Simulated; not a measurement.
# BGeH2 (quartet): PBE, r2SCAN, PBE0, B3LYP, wB97M-V, B2PLYP over vertical spin and charge gaps, cc-pVTZ, part 2 of 3

Gaussian basis; cc-pVTZ, all electrons in the functionals, frozen cores in the correlation of double hybrids and RPA.

## Step 15: PBE0, charge 1, triplet

The input, in.yaml:

```yaml
crystal:
  periodic: [false, false, false]
  atoms:
    - {symbol: Ge, position_ang: [0.000000, 0.000000, 0.223242]}
    - {symbol: B, position_ang: [0.000000, 0.000000, -1.707389]}
    - {symbol: H, position_ang: [0.000000, 1.259295, 1.112326]}
    - {symbol: H, position_ang: [0.000000, -1.259295, 1.112326]}
basis:
  gaussian: {orbitals: cc-pVTZ}
total_charge: 1
magnetization: {spin_polarized: true, initial_magnetization: 2}
hamiltonian: {xc: {name: PBE0}}
output: {orbitals: {seedname: orbitals}}
```

Command:

```console
$ dft run in.yaml --threads 2 --pin off --events-out ev --progress --plain --max-ram 16896MiB --backend cuda --devices 0, --max-vram 18GiB
```

Log, cut to the lines that bear on the results:

```text
Functional definition: PBE0
  name "PBE0"
  cite "Adamo & Barone, J. Chem. Phys. 110, 6158 (1999) doi:10.1063/1.478522"
  cite "Perdew, Burke & Ernzerhof, Phys. Rev. Lett. 77, 3865 (1996) doi:10.1103/PhysRevLett.77.3865"
  parent pbe
[...]
746 factors; their error is unknown
[...]
mean field -57206.91901438 eV, -2102.3154975359 hartree, gradient 2.0e-5 eV, S^2 2.003074; 1 other end points of the search recorded, 0 dependent functions left out
reference -57206.91904438 eV, -2102.3154986385 hartree; 20, 18 occupied and 81, 83 virtual orbitals, 746 factors
Total energy: -57206.91904438 eV, -2102.3154986385 hartree
```

Run time: 1.8 s. Hardware: 1 × H100 (card shared with other runs) with 2 threads of AMD EPYC 7R13, shared host; peak host memory 0.81 GiB.

From the report: ⟨S²⟩ of the determinant 2.003 (pure triplet: 2.00).

From charge 0, quartet: +7.643 eV.

The fields below are evaluated on a grid from the run's orbitals.

Frontier orbitals at PBE0/cc-pVTZ (alpha spin), with the share of their density that lies nearest to each atom:

```csv
orbital,energy (eV),lies on
HOMO,-13.53,B2 62 %; Ge1 32 %
LUMO,-9.77,B2 85 %
```

ELF in a plane through or near 4 of the atoms.

Values, 10 rows by 14 columns:
```
0.00 0.00 0.00 0.00 0.00 0.00 0.00 0.00 0.00 0.00 0.00 0.00 0.00 0.00
0.00 0.00 0.00 0.00 0.00 0.00 0.00 0.03 0.08 0.02 0.00 0.00 0.00 0.00
0.00 0.00 0.00 0.00 0.00 0.00 0.07 0.88 0.99 0.92 0.25 0.00 0.00 0.00
0.00 0.02 0.28 0.25 0.09 0.17 0.32 0.96 1.00 1.00 0.87 0.01 0.00 0.00
0.00 0.47 0.89 0.78 0.21 0.78 0.23 0.17 0.80 0.91 0.39 0.00 0.00 0.00
0.00 0.68 0.95 0.66 0.50 0.87 0.29 0.67 0.23 0.37 0.06 0.00 0.00 0.00
0.00 0.23 0.74 0.63 0.26 0.55 0.35 0.57 0.99 0.99 0.71 0.00 0.00 0.00
0.00 0.00 0.02 0.04 0.01 0.03 0.20 0.97 1.00 1.00 0.72 0.00 0.00 0.00
0.00 0.00 0.00 0.00 0.00 0.00 0.01 0.33 0.60 0.28 0.01 0.00 0.00 0.00
0.00 0.00 0.00 0.00 0.00 0.00 0.00 0.00 0.00 0.00 0.00 0.00 0.00 0.00
```
The map spans 9.0 Å across and 7.7 Å up, centred on the molecule. Atoms in the plane (x, y in Å): Ge1 (0.0, 0.0), B2 (-1.9, 0.0), H3 (0.9, 1.3), H4 (0.9, -1.3).

On the surface of density 0.002 e/bohr³ the electrostatic potential runs from 5.35 to 7.64 V.

The spin density lies nearest to B2 74 %; Ge1 21 %.

## Step 16: PBE0, charge 1, quintet

Edit in.yaml of step 15 so:

```diff
@@ -10,3 +10,3 @@
 total_charge: 1
-magnetization: {spin_polarized: true, initial_magnetization: 2}
+magnetization: {spin_polarized: true, initial_magnetization: 4}
 hamiltonian: {xc: {name: PBE0}}
```

Same command.

Log, cut to the lines that bear on the results:

```text
Functional definition: PBE0
  name "PBE0"
  cite "Adamo & Barone, J. Chem. Phys. 110, 6158 (1999) doi:10.1063/1.478522"
  cite "Perdew, Burke & Ernzerhof, Phys. Rev. Lett. 77, 3865 (1996) doi:10.1103/PhysRevLett.77.3865"
  parent pbe
[...]
746 factors; their error is unknown
[...]
mean field -57202.25147888 eV, -2102.1439687701 hartree, gradient 1.6e-5 eV, S^2 6.017848; 2 other end points of the search recorded, 0 dependent functions left out
reference -57202.25150879 eV, -2102.1439698695 hartree; 21, 17 occupied and 80, 84 virtual orbitals, 746 factors
Total energy: -57202.25150879 eV, -2102.1439698695 hartree
```

Wall time 1.8 s (1 × H100 (card shared with other runs) with 2 threads of AMD EPYC 7R13, shared host); peak host memory 0.81 GiB.

From the report: ⟨S²⟩ of the determinant 6.018 (pure quintet: 6.00).

From charge 0, quartet: +12.310 eV.

The fields below are evaluated on a grid from the run's orbitals.

Frontier orbitals at PBE0/cc-pVTZ (alpha spin), with the share of their density that lies nearest to each atom:

```csv
orbital,energy (eV),lies on
HOMO-1,-13.22,"Ge1 55 %; B2 29 %; H3, H4 about 8 % each"
HOMO,-11.69,B2 83 %; Ge1 8 %
LUMO,-7.72,"B2 69 %; Ge1 16 %; H3, H4 about 7 % each"
```

ELF in a plane through or near 4 of the atoms.

Values, 10 rows by 14 columns:
```
0.00 0.00 0.00 0.00 0.00 0.00 0.00 0.00 0.00 0.00 0.00 0.00 0.00 0.00
0.00 0.00 0.00 0.00 0.00 0.00 0.00 0.00 0.01 0.00 0.00 0.00 0.00 0.00
0.00 0.00 0.01 0.15 0.20 0.05 0.00 0.21 0.85 0.75 0.14 0.00 0.00 0.00
0.00 0.04 0.55 0.86 0.83 0.51 0.14 0.71 1.00 0.99 0.72 0.00 0.00 0.00
0.00 0.27 0.79 0.92 0.81 0.81 0.21 0.16 0.69 0.86 0.33 0.00 0.00 0.00
0.00 0.35 0.81 0.55 0.52 0.81 0.28 0.67 0.23 0.47 0.10 0.00 0.00 0.00
0.00 0.17 0.74 0.93 0.90 0.74 0.29 0.36 0.97 0.96 0.57 0.00 0.00 0.00
0.00 0.01 0.17 0.61 0.59 0.20 0.03 0.58 0.99 0.98 0.53 0.00 0.00 0.00
0.00 0.00 0.00 0.01 0.01 0.00 0.00 0.01 0.20 0.11 0.00 0.00 0.00 0.00
0.00 0.00 0.00 0.00 0.00 0.00 0.00 0.00 0.00 0.00 0.00 0.00 0.00 0.00
```
The map spans 9.0 Å across and 7.7 Å up, centred on the molecule. Atoms in the plane (x, y in Å): Ge1 (0.0, 0.0), B2 (-1.9, 0.0), H3 (0.9, 1.3), H4 (0.9, -1.3).

On the surface of density 0.002 e/bohr³ the electrostatic potential runs from 4.33 V near B2 to 7.55 V near H4.

The spin density lies nearest to B2 48 %; Ge1 21 %; H3, H4 about 15 % each.

## Step 17: B3LYP, charge 0, quartet

Edit in.yaml of step 16 so:

```diff
@@ -9,5 +9,3 @@
   gaussian: {orbitals: cc-pVTZ}
-total_charge: 1
-magnetization: {spin_polarized: true, initial_magnetization: 4}
-hamiltonian: {xc: {name: PBE0}}
-output: {orbitals: {seedname: orbitals}}
+magnetization: {spin_polarized: true, initial_magnetization: 3}
+hamiltonian: {xc: {name: B3LYP}}
```

Launched as before.

Log, cut to the lines that bear on the results:

```text
Functional definition: B3LYP
  name "B3LYP"
  cite "Stephens, Devlin, Chabalowski & Frisch, J. Phys. Chem. 98, 11623 (1994) doi:10.1021/j100096a001"
  cite "Becke, Phys. Rev. A 38, 3098 (1988) doi:10.1103/PhysRevA.38.3098"
  cite "Lee, Yang & Parr, Phys. Rev. B 37, 785 (1988) doi:10.1103/PhysRevB.37.785"
  cite "Vosko, Wilk & Nusair, Can. J. Phys. 58, 1200 (1980) doi:10.1139/p80-159"
[...]
746 factors; their error is unknown
[...]
mean field -57223.99597957 eV, -2102.9430644317 hartree, gradient 7.9e-5 eV, S^2 3.751801; 1 other end points of the search recorded, 0 dependent functions left out
reference -57223.99618332 eV, -2102.9430719193 hartree; 21, 18 occupied and 80, 83 virtual orbitals, 746 factors
Total energy: -57223.99618332 eV, -2102.9430719193 hartree
```

It took 3.2 s on 1 × H100 (card shared with other runs) with 2 threads of AMD EPYC 7R13, shared host; peak host memory 0.81 GiB.

From the report: ⟨S²⟩ of the determinant 3.752 (pure quartet: 3.75).

## Step 18: B3LYP, charge 0, doublet

Edit in.yaml of step 17 so:

```diff
@@ -9,3 +9,3 @@
   gaussian: {orbitals: cc-pVTZ}
-magnetization: {spin_polarized: true, initial_magnetization: 3}
+magnetization: {spin_polarized: true, initial_magnetization: 1}
 hamiltonian: {xc: {name: B3LYP}}
```

Same command.

Log, cut to the lines that bear on the results:

```text
Functional definition: B3LYP
  name "B3LYP"
  cite "Stephens, Devlin, Chabalowski & Frisch, J. Phys. Chem. 98, 11623 (1994) doi:10.1021/j100096a001"
  cite "Becke, Phys. Rev. A 38, 3098 (1988) doi:10.1103/PhysRevA.38.3098"
  cite "Lee, Yang & Parr, Phys. Rev. B 37, 785 (1988) doi:10.1103/PhysRevB.37.785"
  cite "Vosko, Wilk & Nusair, Can. J. Phys. 58, 1200 (1980) doi:10.1139/p80-159"
[...]
746 factors; their error is unknown
[...]
mean field -57224.44505886 eV, -2102.9595677913 hartree, gradient 4.3e-6 eV, S^2 1.073643; 11 other end points of the search recorded, 0 dependent functions left out
reference -57224.44526180 eV, -2102.9595752490 hartree; 20, 19 occupied and 81, 82 virtual orbitals, 746 factors
Total energy: -57224.44526180 eV, -2102.9595752490 hartree
```

It took 4.5 s on 1 × H100 (card shared with other runs) with 2 threads of AMD EPYC 7R13, shared host; peak host memory 0.81 GiB.

From the report: ⟨S²⟩ of the determinant 1.074 (pure doublet: 0.75).

From charge 0, quartet: -0.449 eV.

## Step 19: B3LYP, charge 0, sextet

Edit in.yaml of step 18 so:

```diff
@@ -9,3 +9,3 @@
   gaussian: {orbitals: cc-pVTZ}
-magnetization: {spin_polarized: true, initial_magnetization: 1}
+magnetization: {spin_polarized: true, initial_magnetization: 5}
 hamiltonian: {xc: {name: B3LYP}}
```

Launched as before.

Log, cut to the lines that bear on the results:

```text
Functional definition: B3LYP
  name "B3LYP"
  cite "Stephens, Devlin, Chabalowski & Frisch, J. Phys. Chem. 98, 11623 (1994) doi:10.1021/j100096a001"
  cite "Becke, Phys. Rev. A 38, 3098 (1988) doi:10.1103/PhysRevA.38.3098"
  cite "Lee, Yang & Parr, Phys. Rev. B 37, 785 (1988) doi:10.1103/PhysRevB.37.785"
  cite "Vosko, Wilk & Nusair, Can. J. Phys. 58, 1200 (1980) doi:10.1139/p80-159"
[...]
746 factors; their error is unknown
[...]
mean field -57217.30633679 eV, -2102.6972245938 hartree, gradient 6.7e-6 eV, S^2 8.754055; 4 other end points of the search recorded, 0 dependent functions left out
reference -57217.30654933 eV, -2102.6972324045 hartree; 22, 17 occupied and 79, 84 virtual orbitals, 746 factors
Total energy: -57217.30654933 eV, -2102.6972324045 hartree
```

Wall time 2.4 s (1 × H100 (card shared with other runs) with 2 threads of AMD EPYC 7R13, shared host); peak host memory 0.81 GiB.

From the report: ⟨S²⟩ of the determinant 8.754 (pure sextet: 8.75).

From charge 0, quartet: +6.690 eV.

## Step 20: B3LYP, charge 1, triplet

Edit in.yaml of step 19 so:

```diff
@@ -9,3 +9,4 @@
   gaussian: {orbitals: cc-pVTZ}
-magnetization: {spin_polarized: true, initial_magnetization: 5}
+total_charge: 1
+magnetization: {spin_polarized: true, initial_magnetization: 2}
 hamiltonian: {xc: {name: B3LYP}}
```

Launched as before.

Log, cut to the lines that bear on the results:

```text
Functional definition: B3LYP
  name "B3LYP"
  cite "Stephens, Devlin, Chabalowski & Frisch, J. Phys. Chem. 98, 11623 (1994) doi:10.1021/j100096a001"
  cite "Becke, Phys. Rev. A 38, 3098 (1988) doi:10.1103/PhysRevA.38.3098"
  cite "Lee, Yang & Parr, Phys. Rev. B 37, 785 (1988) doi:10.1103/PhysRevB.37.785"
  cite "Vosko, Wilk & Nusair, Can. J. Phys. 58, 1200 (1980) doi:10.1139/p80-159"
[...]
746 factors; their error is unknown
[...]
mean field -57216.45912738 eV, -2102.6660902222 hartree, gradient 6.2e-5 eV, S^2 2.002102; 1 other end points of the search recorded, 0 dependent functions left out
reference -57216.45934525 eV, -2102.6660982290 hartree; 20, 18 occupied and 81, 83 virtual orbitals, 746 factors
Total energy: -57216.45934525 eV, -2102.6660982290 hartree
```

Wall time 1.9 s (1 × H100 (card shared with other runs) with 2 threads of AMD EPYC 7R13, shared host); peak host memory 0.81 GiB.

From the report: ⟨S²⟩ of the determinant 2.002 (pure triplet: 2.00).

From charge 0, quartet: +7.537 eV.

## Step 21: B3LYP, charge 1, quintet

Edit in.yaml of step 20 so:

```diff
@@ -10,3 +10,3 @@
 total_charge: 1
-magnetization: {spin_polarized: true, initial_magnetization: 2}
+magnetization: {spin_polarized: true, initial_magnetization: 4}
 hamiltonian: {xc: {name: B3LYP}}
```

Launched as before.

Log, cut to the lines that bear on the results:

```text
Functional definition: B3LYP
  name "B3LYP"
  cite "Stephens, Devlin, Chabalowski & Frisch, J. Phys. Chem. 98, 11623 (1994) doi:10.1021/j100096a001"
  cite "Becke, Phys. Rev. A 38, 3098 (1988) doi:10.1103/PhysRevA.38.3098"
  cite "Lee, Yang & Parr, Phys. Rev. B 37, 785 (1988) doi:10.1103/PhysRevB.37.785"
  cite "Vosko, Wilk & Nusair, Can. J. Phys. 58, 1200 (1980) doi:10.1139/p80-159"
[...]
746 factors; their error is unknown
[...]
mean field -57211.62884654 eV, -2102.4885806754 hartree, gradient 3.3e-5 eV, S^2 6.014546; 2 other end points of the search recorded, 0 dependent functions left out
reference -57211.62905343 eV, -2102.4885882784 hartree; 21, 17 occupied and 80, 84 virtual orbitals, 746 factors
Total energy: -57211.62905343 eV, -2102.4885882784 hartree
```

It took 2 s on 1 × H100 (card shared with other runs) with 2 threads of AMD EPYC 7R13, shared host; peak host memory 0.8 GiB.

From the report: ⟨S²⟩ of the determinant 6.015 (pure quintet: 6.00).

From charge 0, quartet: +12.367 eV.

## Step 22: wB97M-V, charge 0, quartet

Edit in.yaml of step 21 so:

```diff
@@ -9,4 +9,4 @@
   gaussian: {orbitals: cc-pVTZ}
-total_charge: 1
-magnetization: {spin_polarized: true, initial_magnetization: 4}
-hamiltonian: {xc: {name: B3LYP}}
+magnetization: {spin_polarized: true, initial_magnetization: 3}
+hamiltonian: {xc: {name: wB97M-V}}
+output: {forces: true, orbitals: {seedname: orbitals}}
```

The command is unchanged.

Log:

```text
Functional definition: wB97M-V
  name "wB97M-V"
  cite "Mardirossian & Head-Gordon, J. Chem. Phys. 144, 214110 (2016) doi:10.1063/1.4952647"
  cite "Becke, J. Chem. Phys. 107, 8554 (1997) doi:10.1063/1.475007"
  cite "Vydrov & Van Voorhis, J. Chem. Phys. 133, 244103 (2010) doi:10.1063/1.3521275"
  # Of w^i u^j: cxij and so on, Table III.
  parameter omega = 0.3/bohr
  parameter cx = 0.15
  parameter cx01 = 1.007
  parameter cx10 = 0.259
  parameter css00 = 0.443
  parameter css04 = -1.437
  parameter css10 = -4.535
  parameter css20 = -3.390
  parameter css43 = 4.278
  parameter cos00 = 1.000
  parameter cos10 = 1.358
  parameter cos20 = 2.924
  parameter cos21 = -8.812
  parameter cos60 = -1.390
  parameter cos61 = 9.142
  parameter b = 6.0
  parameter c = 0.01
  gx(w, u) = 1 - cx + cx01*u + cx10*w
  gss(w, u) = css00 + css04*u^4 + css10*w + css20*w^2 + css43*w^4*u^3
  gos(w, u) = cos00 + cos10*w + (cos20 + cos21*u)*w^2 + (cos60 + cos61*u)*w^6
  exchange = spin_sum(e_x_unif_sr(omega)*gx(b97_w, b97_u_x)) + cx*exact_x_sr(omega) + exact_x_lr(omega)
  correlation = spin_sum(e_c_pw_mod_same_spin*gss(b97_w, b97_u_same))
      + integral(e_c_pw_mod_opposite_spin*gos(b97_w_opposite, b97_u_opposite)) + vv10(b, c)
739 factors; their error is unknown
152 factors; integrals over basis functions are off by at most 7.5e-5 eV
mean field evaluation 1: about -57217.9236 eV, gradient 9.6e0 eV
mean field evaluation 2: about -57218.4364 eV, gradient 6.4e0 eV
mean field evaluation 4: about -57218.6620 eV, gradient 6.7e-1 eV
mean field evaluation 8: about -57218.8049 eV, gradient 3.4e-2 eV
mean field evaluation 16: about -57218.8049 eV, gradient 6.3e-5 eV
mean field -57218.80492995 eV, -2102.7522968767 hartree, gradient 6.3e-5 eV, S^2 3.751472; 1 other end points of the search recorded, 0 dependent functions left out
the calculation of the forces begins
reference -57218.80496752 eV, -2102.7522982575 hartree; 21, 18 occupied and 80, 83 virtual orbitals, 739 factors
Total energy: -57218.80496752 eV, -2102.7522982575 hartree
Atom 0 at     0.000000     0.000000     0.223242 Å, force    -0.000000     0.000000     0.125159 eV/Å
Atom 1 at     0.000000     0.000000    -1.707389 Å, force     0.000000     0.000000     0.092642 eV/Å
Atom 2 at     0.000000     1.259295     1.112326 Å, force     0.000000    -0.122530    -0.108900 eV/Å
Atom 3 at     0.000000    -1.259295     1.112326 Å, force     0.000000     0.122530    -0.108900 eV/Å
Dipole moment:     0.000000     0.000000     0.317052 e Å
```

Run time: 6 s. Hardware: 1 × H100 (card shared with other runs) with 2 threads of AMD EPYC 7R13, shared host; peak host memory 0.88 GiB.

From the report: ⟨S²⟩ of the determinant 3.751 (pure quartet: 3.75).

## Step 23: wB97M-V, charge 0, doublet

Edit in.yaml of step 22 so:

```diff
@@ -9,3 +9,3 @@
   gaussian: {orbitals: cc-pVTZ}
-magnetization: {spin_polarized: true, initial_magnetization: 3}
+magnetization: {spin_polarized: true, initial_magnetization: 1}
 hamiltonian: {xc: {name: wB97M-V}}
```

Same command.

Log:

```text
Functional definition: wB97M-V
  name "wB97M-V"
  cite "Mardirossian & Head-Gordon, J. Chem. Phys. 144, 214110 (2016) doi:10.1063/1.4952647"
  cite "Becke, J. Chem. Phys. 107, 8554 (1997) doi:10.1063/1.475007"
  cite "Vydrov & Van Voorhis, J. Chem. Phys. 133, 244103 (2010) doi:10.1063/1.3521275"
  # Of w^i u^j: cxij and so on, Table III.
  parameter omega = 0.3/bohr
  parameter cx = 0.15
  parameter cx01 = 1.007
  parameter cx10 = 0.259
  parameter css00 = 0.443
  parameter css04 = -1.437
  parameter css10 = -4.535
  parameter css20 = -3.390
  parameter css43 = 4.278
  parameter cos00 = 1.000
  parameter cos10 = 1.358
  parameter cos20 = 2.924
  parameter cos21 = -8.812
  parameter cos60 = -1.390
  parameter cos61 = 9.142
  parameter b = 6.0
  parameter c = 0.01
  gx(w, u) = 1 - cx + cx01*u + cx10*w
  gss(w, u) = css00 + css04*u^4 + css10*w + css20*w^2 + css43*w^4*u^3
  gos(w, u) = cos00 + cos10*w + (cos20 + cos21*u)*w^2 + (cos60 + cos61*u)*w^6
  exchange = spin_sum(e_x_unif_sr(omega)*gx(b97_w, b97_u_x)) + cx*exact_x_sr(omega) + exact_x_lr(omega)
  correlation = spin_sum(e_c_pw_mod_same_spin*gss(b97_w, b97_u_same))
      + integral(e_c_pw_mod_opposite_spin*gos(b97_w_opposite, b97_u_opposite)) + vv10(b, c)
739 factors; their error is unknown
152 factors; integrals over basis functions are off by at most 7.5e-5 eV
mean field evaluation 1: about -57218.8042 eV, gradient 8.2e0 eV
mean field evaluation 2: about -57219.0900 eV, gradient 5.3e0 eV
mean field evaluation 4: about -57219.1812 eV, gradient 2.8e-1 eV
mean field evaluation 8: about -57219.3046 eV, gradient 1.7e-1 eV
mean field evaluation 16: about -57219.3047 eV, gradient 4.6e-5 eV
mean field evaluation 32: about -57219.3047 eV, gradient 1.0e-5 eV
mean field -57219.30473655 eV, -2102.7706644303 hartree, gradient 1.0e-5 eV, S^2 0.752423; 2 other end points of the search recorded, 0 dependent functions left out
the calculation of the forces begins
reference -57219.30477512 eV, -2102.7706658478 hartree; 20, 19 occupied and 81, 82 virtual orbitals, 739 factors
Total energy: -57219.30477512 eV, -2102.7706658478 hartree
Atom 0 at     0.000000     0.000000     0.223242 Å, force    -0.000000     0.000000     2.616891 eV/Å
Atom 1 at     0.000000     0.000000    -1.707389 Å, force     0.000000     0.000000    -2.431120 eV/Å
Atom 2 at     0.000000     1.259295     1.112326 Å, force     0.000000    -0.143263    -0.092886 eV/Å
Atom 3 at     0.000000    -1.259295     1.112326 Å, force     0.000000     0.143263    -0.092886 eV/Å
Dipole moment:     0.000000     0.000000     0.565883 e Å
```

Run time: 3.1 s. Hardware: 1 × H100 (card shared with other runs) with 2 threads of AMD EPYC 7R13, shared host; peak host memory 0.89 GiB.

From the report: ⟨S²⟩ of the determinant 0.752 (pure doublet: 0.75).

From charge 0, quartet: -0.500 eV.

## Step 24: wB97M-V, charge 0, sextet

Edit in.yaml of step 23 so:

```diff
@@ -9,4 +9,4 @@
   gaussian: {orbitals: cc-pVTZ}
-magnetization: {spin_polarized: true, initial_magnetization: 1}
+magnetization: {spin_polarized: true, initial_magnetization: 5}
 hamiltonian: {xc: {name: wB97M-V}}
-output: {forces: true, orbitals: {seedname: orbitals}}
+output: {orbitals: {seedname: orbitals}}
```

Launched as before.

Log, cut to the lines that bear on the results:

```text
Functional definition: wB97M-V
  name "wB97M-V"
  cite "Mardirossian & Head-Gordon, J. Chem. Phys. 144, 214110 (2016) doi:10.1063/1.4952647"
  cite "Becke, J. Chem. Phys. 107, 8554 (1997) doi:10.1063/1.475007"
  cite "Vydrov & Van Voorhis, J. Chem. Phys. 133, 244103 (2010) doi:10.1063/1.3521275"
  # Of w^i u^j: cxij and so on, Table III.
[...]
  gx(w, u) = 1 - cx + cx01*u + cx10*w
[...]
      + integral(e_c_pw_mod_opposite_spin*gos(b97_w_opposite, b97_u_opposite)) + vv10(b, c)
739 factors; their error is unknown
152 factors; integrals over basis functions are off by at most 7.5e-5 eV
[...]
mean field -57212.10053828 eV, -2102.5059150274 hartree, gradient 1.5e-5 eV, S^2 8.753240; 2 other end points of the search recorded, 0 dependent functions left out
reference -57212.10057497 eV, -2102.5059163754 hartree; 22, 17 occupied and 79, 84 virtual orbitals, 739 factors
Total energy: -57212.10057497 eV, -2102.5059163754 hartree
```

It took 4.3 s on 1 × H100 (card shared with other runs) with 2 threads of AMD EPYC 7R13, shared host; peak host memory 0.89 GiB.

From the report: ⟨S²⟩ of the determinant 8.753 (pure sextet: 8.75).

From charge 0, quartet: +6.704 eV.

## Step 25: wB97M-V, charge 1, triplet

Edit in.yaml of step 24 so:

```diff
@@ -9,3 +9,4 @@
   gaussian: {orbitals: cc-pVTZ}
-magnetization: {spin_polarized: true, initial_magnetization: 5}
+total_charge: 1
+magnetization: {spin_polarized: true, initial_magnetization: 2}
 hamiltonian: {xc: {name: wB97M-V}}
```

The command is unchanged.

Log, cut to the lines that bear on the results:

```text
Functional definition: wB97M-V
  name "wB97M-V"
  cite "Mardirossian & Head-Gordon, J. Chem. Phys. 144, 214110 (2016) doi:10.1063/1.4952647"
  cite "Becke, J. Chem. Phys. 107, 8554 (1997) doi:10.1063/1.475007"
  cite "Vydrov & Van Voorhis, J. Chem. Phys. 133, 244103 (2010) doi:10.1063/1.3521275"
  # Of w^i u^j: cxij and so on, Table III.
[...]
  gx(w, u) = 1 - cx + cx01*u + cx10*w
[...]
      + integral(e_c_pw_mod_opposite_spin*gos(b97_w_opposite, b97_u_opposite)) + vv10(b, c)
739 factors; their error is unknown
152 factors; integrals over basis functions are off by at most 7.5e-5 eV
[...]
mean field -57211.32046781 eV, -2102.4772479662 hartree, gradient 4.9e-5 eV, S^2 2.001892; 1 other end points of the search recorded, 0 dependent functions left out
reference -57211.32050865 eV, -2102.4772494671 hartree; 20, 18 occupied and 81, 83 virtual orbitals, 739 factors
Total energy: -57211.32050865 eV, -2102.4772494671 hartree
```

Wall time 2.5 s (1 × H100 (card shared with other runs) with 2 threads of AMD EPYC 7R13, shared host); peak host memory 0.88 GiB.

From the report: ⟨S²⟩ of the determinant 2.002 (pure triplet: 2.00).

From charge 0, quartet: +7.484 eV.

(Continued in part 3 of 3.)
